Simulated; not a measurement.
Born–Oppenheimer molecular dynamics of a periodic cell of 15 atoms, Ba$_{4}$Ga$_{4}$Sn$_{4}$H$_{3}$ (host BaGaSnH, host structure P3m1, one H atom removed), cell charge -1. It starts from an unrelaxed structure (largest force component 0.45 eV/Å).

These are results of DFT PBE, scalar-relativistic, plane waves, PAW, not measurements. Settings: cutoff 420 eV, k mesh 2x2x1, fermi-dirac smearing 0.05 eV, no spin polarisation.

```json
{
 "ensemble": "NVE (velocity Verlet)",
 "time step": "0.5 fs",
 "steps asked": "150",
 "starting velocities drawn for": "1400 K",
 "seed": "232854"
}
```

Frames 1 fs apart, positions in Å, forces in eV/Å.

Velocities at 0.0 fs (Å/ps):

```
Ba -0.19 0.24 -0.77
Ga 0.35 -1.19 -3.00
Sn 2.20 1.70 0.36
H -9.56 17.41 5.63
Ba 2.09 -1.28 3.01
Ga 2.21 -10.43 -0.89
Sn 4.67 4.57 -4.47
H -53.34 -11.32 47.55
Ba -0.42 -0.67 4.83
Ga -2.24 2.45 -1.19
Sn 0.10 -4.26 -2.00
Ba 1.23 0.51 -0.31
Ga -11.67 6.02 -0.29
Sn -3.25 1.25 0.64
H 40.27 -8.72 40.48
```

```xyz
15
Lattice="-2.3251 4.0272 5.4040 4.6502 0.0000 5.4040 4.6502 8.0543 0.0000" Properties=species:S:1:pos:R:3:forces:R:3 time_fs=0.0 energy_less_start_eV=0.000 T=1400
Ba 0.000 0.000 0.000 -0.03 -0.09 -0.35
Ga 2.325 1.342 2.977 -0.12 0.14 -0.06
Sn 0.000 2.685 2.391 0.15 0.04 0.32
H 2.325 1.342 4.721 -0.01 0.03 0.17
Ba 2.325 4.027 0.000 -0.03 0.15 -0.38
Ga 4.650 5.370 2.977 -0.10 0.01 0.10
Sn 2.325 6.712 2.391 0.02 -0.09 0.24
H 4.650 5.370 4.721 -0.01 -0.01 0.04
Ba 2.325 4.027 5.404 0.12 -0.22 -0.43
Ga 4.650 5.370 8.381 -0.12 0.06 0.32
Sn 2.325 6.712 7.795 0.06 0.04 0.26
Ba 4.650 8.054 5.404 0.12 -0.04 -0.45
Ga 6.975 9.397 8.381 -0.16 0.10 -0.01
Sn 4.650 10.739 7.795 0.07 -0.07 0.18
H 2.325 9.397 4.721 0.06 -0.06 0.05
15
Lattice="-2.3251 4.0272 5.4040 4.6502 0.0000 5.4040 4.6502 8.0543 0.0000" Properties=species:S:1:pos:R:3:forces:R:3 time_fs=1.0 energy_less_start_eV=0.007 T=1396
Ba 0.000 0.000 -0.001 -0.04 -0.09 -0.35
Ga 2.325 1.341 2.974 -0.12 0.17 -0.02
Sn 0.002 2.687 2.391 0.13 0.03 0.31
H 2.316 1.360 4.728 0.00 -0.01 0.14
Ba 2.327 4.026 0.003 -0.04 0.17 -0.38
Ga 4.652 5.359 2.976 -0.13 0.04 0.28
Sn 2.330 6.716 2.386 0.00 -0.10 0.26
H 4.597 5.358 4.769 0.07 0.02 -0.15
Ba 2.325 4.027 5.409 0.12 -0.22 -0.45
Ga 4.648 5.372 8.380 -0.08 0.06 0.31
Sn 2.325 6.708 7.793 0.04 0.04 0.25
Ba 4.651 8.055 5.404 0.12 -0.07 -0.47
Ga 6.964 9.403 8.381 -0.07 0.08 0.14
Sn 4.647 10.740 7.795 0.03 -0.10 0.23
H 2.365 9.388 4.762 -0.03 -0.03 -0.12
15
Lattice="-2.3251 4.0272 5.4040 4.6502 0.0000 5.4040 4.6502 8.0543 0.0000" Properties=species:S:1:pos:R:3:forces:R:3 time_fs=2.0 energy_less_start_eV=0.040 T=1378
Ba 0.000 0.001 -0.002 -0.05 -0.08 -0.35
Ga 2.326 1.340 2.971 -0.12 0.19 0.02
Sn 0.004 2.688 2.392 0.10 0.03 0.31
H 2.306 1.377 4.736 0.01 -0.04 0.10
Ba 2.329 4.025 0.006 -0.05 0.19 -0.37
Ga 4.655 5.349 2.975 -0.17 0.07 0.40
Sn 2.334 6.721 2.382 -0.03 -0.12 0.27
H 4.544 5.347 4.815 0.17 0.05 -0.29
Ba 2.324 4.026 5.414 0.11 -0.21 -0.46
Ga 4.646 5.375 8.379 -0.03 0.06 0.30
Sn 2.325 6.703 7.791 0.03 0.05 0.25
Ba 4.653 8.055 5.403 0.13 -0.10 -0.48
Ga 6.952 9.409 8.380 0.03 0.05 0.26
Sn 4.644 10.742 7.796 0.00 -0.13 0.28
H 2.406 9.379 4.801 -0.12 0.01 -0.25
15
Lattice="-2.3251 4.0272 5.4040 4.6502 0.0000 5.4040 4.6502 8.0543 0.0000" Properties=species:S:1:pos:R:3:forces:R:3 time_fs=3.0 energy_less_start_eV=0.093 T=1349
Ba -0.001 0.001 -0.002 -0.05 -0.08 -0.34
Ga 2.326 1.339 2.968 -0.13 0.21 0.06
Sn 0.007 2.690 2.392 0.07 0.02 0.30
H 2.296 1.394 4.744 0.03 -0.08 0.06
Ba 2.331 4.023 0.009 -0.06 0.20 -0.36
Ga 4.657 5.338 2.974 -0.21 0.10 0.48
Sn 2.339 6.726 2.377 -0.06 -0.14 0.28
H 4.493 5.336 4.858 0.27 0.09 -0.39
Ba 2.324 4.025 5.418 0.08 -0.22 -0.48
Ga 4.643 5.377 8.378 0.01 0.06 0.29
Sn 2.325 6.699 7.789 0.01 0.05 0.25
Ba 4.654 8.056 5.403 0.15 -0.14 -0.49
Ga 6.940 9.415 8.380 0.13 0.03 0.34
Sn 4.640 10.743 7.797 -0.04 -0.15 0.34
H 2.445 9.369 4.838 -0.22 0.05 -0.35
15
Lattice="-2.3251 4.0272 5.4040 4.6502 0.0000 5.4040 4.6502 8.0543 0.0000" Properties=species:S:1:pos:R:3:forces:R:3 time_fs=4.0 energy_less_start_eV=0.162 T=1311
Ba -0.001 0.001 -0.003 -0.05 -0.08 -0.34
Ga 2.326 1.338 2.965 -0.14 0.23 0.10
Sn 0.009 2.692 2.392 0.05 0.02 0.29
H 2.287 1.411 4.754 0.04 -0.12 0.02
Ba 2.333 4.022 0.012 -0.07 0.21 -0.35
Ga 4.659 5.328 2.974 -0.24 0.13 0.53
Sn 2.344 6.730 2.373 -0.08 -0.15 0.30
H 4.445 5.326 4.898 0.38 0.13 -0.46
Ba 2.324 4.024 5.423 0.05 -0.23 -0.50
Ga 4.641 5.379 8.377 0.05 0.06 0.28
Sn 2.325 6.695 7.787 0.00 0.06 0.26
Ba 4.655 8.056 5.402 0.17 -0.18 -0.50
Ga 6.928 9.421 8.380 0.23 0.00 0.39
Sn 4.637 10.744 7.797 -0.07 -0.17 0.38
H 2.482 9.361 4.872 -0.31 0.09 -0.41
15
Lattice="-2.3251 4.0272 5.4040 4.6502 0.0000 5.4040 4.6502 8.0543 0.0000" Properties=species:S:1:pos:R:3:forces:R:3 time_fs=5.0 energy_less_start_eV=0.240 T=1267
Ba -0.001 0.001 -0.004 -0.06 -0.08 -0.33
Ga 2.327 1.337 2.962 -0.15 0.25 0.14
Sn 0.011 2.693 2.393 0.02 0.01 0.29
H 2.279 1.426 4.763 0.06 -0.15 -0.01
Ba 2.336 4.021 0.015 -0.07 0.22 -0.34
Ga 4.661 5.317 2.973 -0.27 0.16 0.55
Sn 2.348 6.735 2.369 -0.11 -0.17 0.31
H 4.400 5.318 4.933 0.48 0.18 -0.51
Ba 2.323 4.024 5.428 0.01 -0.25 -0.51
Ga 4.639 5.382 8.376 0.10 0.06 0.27
Sn 2.326 6.691 7.785 -0.02 0.06 0.26
Ba 4.657 8.057 5.402 0.19 -0.21 -0.51
Ga 6.917 9.427 8.380 0.33 -0.03 0.43
Sn 4.634 10.745 7.798 -0.11 -0.19 0.42
H 2.516 9.353 4.902 -0.41 0.14 -0.46
15
Lattice="-2.3251 4.0272 5.4040 4.6502 0.0000 5.4040 4.6502 8.0543 0.0000" Properties=species:S:1:pos:R:3:forces:R:3 time_fs=6.0 energy_less_start_eV=0.323 T=1222
Ba -0.001 0.001 -0.005 -0.06 -0.08 -0.33
Ga 2.327 1.336 2.959 -0.15 0.27 0.17
Sn 0.013 2.695 2.393 -0.01 0.01 0.28
H 2.270 1.439 4.773 0.07 -0.18 -0.05
Ba 2.338 4.020 0.018 -0.08 0.23 -0.33
Ga 4.663 5.307 2.973 -0.30 0.20 0.56
Sn 2.353 6.739 2.364 -0.13 -0.18 0.33
H 4.360 5.311 4.963 0.58 0.23 -0.54
Ba 2.323 4.023 5.432 -0.03 -0.28 -0.52
Ga 4.637 5.384 8.375 0.14 0.06 0.27
Sn 2.326 6.686 7.783 -0.03 0.06 0.26
Ba 4.658 8.057 5.402 0.21 -0.25 -0.51
Ga 6.905 9.433 8.380 0.42 -0.06 0.45
Sn 4.631 10.746 7.799 -0.14 -0.20 0.45
H 2.546 9.346 4.928 -0.49 0.18 -0.49
15
Lattice="-2.3251 4.0272 5.4040 4.6502 0.0000 5.4040 4.6502 8.0543 0.0000" Properties=species:S:1:pos:R:3:forces:R:3 time_fs=7.0 energy_less_start_eV=0.404 T=1177
Ba -0.001 0.002 -0.006 -0.06 -0.08 -0.32
Ga 2.327 1.335 2.956 -0.16 0.29 0.20
Sn 0.016 2.697 2.394 -0.03 0.01 0.28
H 2.263 1.451 4.782 0.09 -0.21 -0.08
Ba 2.340 4.019 0.021 -0.08 0.24 -0.33
Ga 4.665 5.297 2.972 -0.32 0.24 0.55
Sn 2.358 6.744 2.360 -0.15 -0.20 0.34
H 4.325 5.306 4.989 0.66 0.27 -0.56
Ba 2.322 4.022 5.437 -0.08 -0.30 -0.53
Ga 4.634 5.387 8.374 0.18 0.06 0.26
Sn 2.326 6.682 7.781 -0.05 0.07 0.27
Ba 4.659 8.058 5.401 0.24 -0.28 -0.52
Ga 6.894 9.439 8.380 0.51 -0.09 0.46
Sn 4.627 10.748 7.800 -0.18 -0.21 0.48
H 2.571 9.342 4.948 -0.57 0.22 -0.51
15
Lattice="-2.3251 4.0272 5.4040 4.6502 0.0000 5.4040 4.6502 8.0543 0.0000" Properties=species:S:1:pos:R:3:forces:R:3 time_fs=8.0 energy_less_start_eV=0.477 T=1137
Ba -0.002 0.002 -0.007 -0.06 -0.08 -0.32
Ga 2.327 1.334 2.953 -0.17 0.31 0.23
Sn 0.018 2.698 2.394 -0.06 0.00 0.28
H 2.256 1.461 4.790 0.10 -0.24 -0.11
Ba 2.342 4.017 0.023 -0.09 0.24 -0.32
Ga 4.667 5.287 2.972 -0.33 0.28 0.55
Sn 2.362 6.748 2.356 -0.17 -0.21 0.36
H 4.297 5.304 5.008 0.73 0.30 -0.57
Ba 2.322 4.021 5.441 -0.12 -0.33 -0.54
Ga 4.632 5.389 8.373 0.22 0.05 0.26
Sn 2.326 6.678 7.779 -0.06 0.07 0.27
Ba 4.660 8.058 5.400 0.25 -0.30 -0.52
Ga 6.882 9.445 8.380 0.60 -0.12 0.46
Sn 4.624 10.749 7.801 -0.22 -0.22 0.49
H 2.591 9.339 4.964 -0.63 0.25 -0.51
15
Lattice="-2.3251 4.0272 5.4040 4.6502 0.0000 5.4040 4.6502 8.0543 0.0000" Properties=species:S:1:pos:R:3:forces:R:3 time_fs=9.0 energy_less_start_eV=0.539 T=1102
Ba -0.002 0.002 -0.008 -0.06 -0.08 -0.31
Ga 2.328 1.333 2.950 -0.18 0.32 0.25
Sn 0.020 2.700 2.395 -0.08 0.00 0.27
H 2.251 1.469 4.797 0.11 -0.26 -0.13
Ba 2.344 4.016 0.026 -0.09 0.25 -0.32
Ga 4.669 5.276 2.971 -0.35 0.33 0.54
Sn 2.367 6.753 2.351 -0.19 -0.23 0.37
H 4.276 5.305 5.023 0.78 0.32 -0.57
Ba 2.321 4.021 5.446 -0.15 -0.35 -0.55
Ga 4.630 5.392 8.372 0.26 0.05 0.25
Sn 2.326 6.674 7.777 -0.07 0.07 0.27
Ba 4.662 8.059 5.400 0.26 -0.32 -0.53
Ga 6.871 9.451 8.380 0.68 -0.15 0.46
Sn 4.621 10.750 7.801 -0.26 -0.23 0.50
H 2.605 9.338 4.975 -0.67 0.27 -0.52
15
Lattice="-2.3251 4.0272 5.4040 4.6502 0.0000 5.4040 4.6502 8.0543 0.0000" Properties=species:S:1:pos:R:3:forces:R:3 time_fs=10.0 energy_less_start_eV=0.586 T=1077
Ba -0.002 0.002 -0.009 -0.06 -0.07 -0.31
Ga 2.328 1.332 2.947 -0.19 0.33 0.27
Sn 0.022 2.702 2.396 -0.11 0.01 0.27
H 2.246 1.474 4.803 0.12 -0.27 -0.15
Ba 2.346 4.015 0.029 -0.09 0.25 -0.32
Ga 4.671 5.266 2.971 -0.36 0.38 0.54
Sn 2.372 6.757 2.347 -0.21 -0.24 0.39
H 4.262 5.308 5.032 0.81 0.33 -0.58
Ba 2.321 4.020 5.451 -0.16 -0.36 -0.56
Ga 4.628 5.394 8.371 0.31 0.04 0.25
Sn 2.326 6.670 7.776 -0.08 0.07 0.28
Ba 4.663 8.059 5.399 0.27 -0.32 -0.53
Ga 6.860 9.457 8.380 0.75 -0.18 0.46
Sn 4.617 10.751 7.802 -0.29 -0.23 0.50
H 2.613 9.341 4.981 -0.69 0.28 -0.52
15
Lattice="-2.3251 4.0272 5.4040 4.6502 0.0000 5.4040 4.6502 8.0543 0.0000" Properties=species:S:1:pos:R:3:forces:R:3 time_fs=11.0 energy_less_start_eV=0.615 T=1061
Ba -0.002 0.002 -0.010 -0.05 -0.07 -0.31
Ga 2.328 1.331 2.945 -0.20 0.34 0.29
Sn 0.025 2.704 2.396 -0.13 0.01 0.28
H 2.242 1.476 4.807 0.13 -0.28 -0.16
Ba 2.348 4.014 0.032 -0.10 0.26 -0.32
Ga 4.673 5.256 2.971 -0.37 0.43 0.53
Sn 2.376 6.761 2.343 -0.23 -0.25 0.40
H 4.255 5.315 5.035 0.81 0.32 -0.58
Ba 2.321 4.019 5.455 -0.16 -0.36 -0.56
Ga 4.626 5.397 8.370 0.35 0.03 0.24
Sn 2.326 6.665 7.774 -0.09 0.07 0.28
Ba 4.664 8.059 5.399 0.26 -0.32 -0.54
Ga 6.848 9.463 8.380 0.82 -0.20 0.46
Sn 4.614 10.752 7.803 -0.33 -0.24 0.49
H 2.614 9.345 4.982 -0.69 0.27 -0.52
```

Of the whole run (75 fs, mean temperature of the second half 633 K): The conserved energy stayed within 0.059 meV per atom of its start (net change 0.028 meV per atom), so the integration is sound. The temperature averaged 0.45 of the 1400 K drawn at the start: a run that starts near a minimum puts about half its kinetic energy into the potential. A run of 0.075 ps of so small a system gives no equilibrium averages. Limits of this set-up: coarse k mesh, charged cell in a uniform background, uncorrected.

Run time: 15 min on 1 thread of Arm Neoverse V1, with other jobs on the host, peak memory 0.82 GiB.
